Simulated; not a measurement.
**BiRh (P6_3/mmc): cell relaxations under several functionals**

Aim: cell relaxations under several functionals, for BiRh (P6_3/mmc), run from a script.

Computed with an electronic-structure code, driven from Python. The levels of theory stand in the script.

## (1) The system

Symmetry: P6_3/mmc, No. 194, hexagonal system. Conventional cell: a = 4.094 Å, b = 4.094 Å, c = 5.663 Å, α = 90.00°, β = 90.00°, γ = 120.00°. Bi (site symmetry -6m2) is surrounded by 6 Rh at 2.76 Å. Rh (site symmetry -3m) has 6 Bi at 2.76 Å and 2 Rh at 2.83 Å in its first shell of neighbours.

No structure file is read: the coordinates are typed or built in the script.

## (2) The script

File birh.py:

```python
'''Relaxed cell of BiRh under several functionals.'''

import warnings

import dft as az
import numpy as np
from pymatgen.core import Lattice, Structure
from pymatgen.io.ase import AseAtomsAdaptor

config = {
    'ecut': 530,
    'smearing': 'fermi_dirac',
    'width_ev': 0.1,
    'kgrid': (8, 8, 5),
}

def edges_and_angles(cell):
    cell = np.asarray(cell)
    a, b, c = np.linalg.norm(cell, axis=1)
    cosines = cell[1] @ cell[2] / (b * c), cell[0] @ cell[2] / (a * c), cell[0] @ cell[1] / (a * b)
    return (a, b, c, *np.degrees(np.arccos(cosines)))

warnings.simplefilter('ignore', az.DeckWarning)

pmg_structure = Structure(
    Lattice([(4.094, 0.0, 0.0), (-2.047, 3.545508, 0.0), (0.0, 0.0, 5.663)]),
    ['Bi', 'Bi', 'Rh', 'Rh'],
    [
        (1 / 3, 2 / 3, 0.25),
        (2 / 3, 1 / 3, 0.75),
        (0.0, 0.0, 0.0),
        (0.0, 0.0, 0.5),
    ],
)
structure = az.Crystal.from_ase(AseAtomsAdaptor.get_atoms(pmg_structure))

calculation = (
    structure.calculation()
    .basis(config['ecut'])  # a bare number is in eV
    .occupations(config['smearing'], width=config['width_ev'])
    .kpoints(*config['kgrid'])  # sampling of the Brillouin zone
    .relax(cell=True)  # relax until the tolerances are met
)

levels = [('pbesol', 'd3bj'), ('r2scan', 'd4'), ('lda', 'none')]
print('level            a       b       c    alpha   beta  gamma  V/atom  steps')
for name, dispersion in levels:
    seen = []
    run = calculation.functional(name, dispersion=dispersion).session().plan()
    res = run.execute(on_event=lambda e: seen.append(e) if e['event'] == 'relax_step' else None)
    cell = res.lattice.cell_ang
    label = name if dispersion == 'none' else f'{name}+{dispersion}'
    print('{:13s} {:7.4f} {:7.4f} {:7.4f} {:6.2f} {:6.2f} {:6.2f}'.format(label, *edges_and_angles(cell)), f'{abs(np.linalg.det(cell)) / len(res.lattice.sites):7.3f} {len(seen):5d}')
```

## (3) What the engine is handed

The engine receives this input (first run):

```yaml
crystal:
  lattice:
    - [4.094, 0.0, 0.0]
    - [-2.047, 3.545508, 0.0]
    - [0.0, 0.0, 5.663]
  atoms:
    - { symbol: Bi, position: [0.3333333333333333, 0.6666666666666666, 0.25] }
    - { symbol: Bi, position: [0.6666666666666666, 0.3333333333333333, 0.75] }
    - { symbol: Rh, position: [0.0, 0.0, 0.0] }
    - { symbol: Rh, position: [0.0, 0.0, 0.5] }
basis:
  ecutwfc: 530.0
kpoints:
  mp_grid:
    grid: [8, 8, 5]
hamiltonian:
  xc: pbesol
  dispersion: d3bj
scf:
  occupations:
    method: fermi_dirac
    width: 0.1
relax:
  cell: {}
```

## (4) Running it

Started as:

```bash
$ python birh.py
```

The log of the run:

```text
level            a       b       c    alpha   beta  gamma  V/atom  steps
pbesol+d3bj    4.0607  4.0607  5.5846  90.00  90.00 120.00  19.937     5
r2scan+d4      4.1135  4.1135  5.6757  90.00  90.00 120.00  20.793     5
lda            4.0793  4.0793  5.5970  90.00  90.00 120.00  20.165     5
```

Run time: 2.3 min. Hardware: 1 thread of Arm Neoverse V1, shared host; peak memory 0.78 GiB.

## (5) Inputs of later runs

The engine's inputs for the other runs:

Run 2, against run 1:

```diff
@@ -17,2 +17,2 @@
-  xc: pbesol
-  dispersion: d3bj
+  xc: r2scan
+  dispersion: d4
```

Run 3, against run 1:

```diff
@@ -17,2 +17,2 @@
-  xc: pbesol
-  dispersion: d3bj
+  xc: lda
+  dispersion: none
```

A comment line of the script is reworded here; the code is as run.

## (6) Run by run

The 3 runs, in the order started:

```csv
run,functional,dispersion,energy (eV/atom),final volume (Å³/atom),pressure (GPa),SCF cycles in all,CPU time (s)
1,pbesol,d3bj,-9291.1447,19.94,-0.01,36,34
2,r2scan,d4,-9413.5882,20.79,0.00,37,68
3,lda,none,-9182.4359,20.16,-0.01,34,33
```

Energies are free energies F = E - TS of the smeared occupations. Totals under unlike functionals or potentials can't be compared directly.

## (7) Path of the relaxation of run 1

Relaxation path:

```
step  energy from step 1 (eV/cell)  largest force component (eV/Å)  pressure (GPa)  volume (Å³)
   1                        0.0000                          0.0000           -4.15        82.20
   2                        0.0948                          0.0000            9.76        75.32
   3                       -0.0334                          0.0000           -0.52        80.02
   4                       -0.0339                          0.0000           -0.01        79.75
   5                       -0.0338                          0.0000           -0.01        79.75
```

Step 1 is the start. Step 5 repeats the geometry before it on a plane-wave basis chosen anew for that cell, so its energy need not be comparable with the rows above. Step 2 was tried and not accepted.

|  | before | after | change |
| --- | --- | --- | --- |
| a (Å) | 4.094 | 4.061 | -0.8 % |
| b (Å) | 4.094 | 4.061 | -0.8 % |
| c (Å) | 5.663 | 5.585 | -1.4 % |
| volume (Å³/atom) | 20.55 | 19.94 | -3.0 % |
| shortest distance (Å) | 2.755 | 2.729 | -1.0 % |
| space group (0.01 Å) | P6_3/mmc | P6_3/mmc | same |

Forces and stress were held to the start's 24 operations: a distortion of lower symmetry was not tested.

## (8) Path of the relaxation of run 3

Relaxation path:

```csv
step,E - E(step 1) (eV/cell),largest force component (eV/Å),pressure (GPa),volume (Å³)
1,0.0000,0.0000,-2.61,82.20
2,0.0349,0.0000,5.63,77.82
3,-0.0143,0.0000,-0.21,80.77
4,-0.0144,0.0000,-0.01,80.66
5,-0.0144,0.0000,-0.01,80.66
```

Step 1 is the start. Step 5 repeats the geometry before it on a plane-wave basis chosen anew for that cell, so its energy need not be comparable with the rows above. Step 2 was tried and not accepted.

|  | before | after | change |
| --- | --- | --- | --- |
| a (Å) | 4.094 | 4.079 | -0.4 % |
| b (Å) | 4.094 | 4.079 | -0.4 % |
| c (Å) | 5.663 | 5.597 | -1.2 % |
| volume (Å³/atom) | 20.55 | 20.16 | -1.9 % |
| shortest distance (Å) | 2.755 | 2.739 | -0.6 % |
| space group (0.01 Å) | P6_3/mmc | P6_3/mmc | same |

The run keeps the 24 symmetry operations of the start, so it could not have lowered the symmetry.

## (9) Outcome

| quantity | value |
| --- | --- |
| runs compared | 3 |
| relaxed volume | 19.94 (pbesol d3bj) to 20.79 Å³/atom (r2scan d4) |

What this shows: From smallest to largest: PBEsol+D3BJ (19.94 Å³ an atom, -3.0 % against the start), LDA (20.16 Å³ an atom, -1.9 % against the start) and r2SCAN+D4 (20.79 Å³ an atom, +1.2 % against the start). The spread is 4.3 % in volume. In run 1, the volume shrank by 3.0 % over 2 moves, and the space group stayed P6_3/mmc. In run 3, over 2 moves the cell shrank by 1.9 % in volume, and the space group stayed P6_3/mmc. Notes:
- Forces vanish by symmetry, so the ions can't move, and the end may be a saddle.
- The mesh is modest for a metal, so energies can be off by several to tens of meV an atom and pressures by half a GPa or more; differences at equal mesh fare better.
- Spin-orbit coupling, which matters for elements this heavy, is left out.
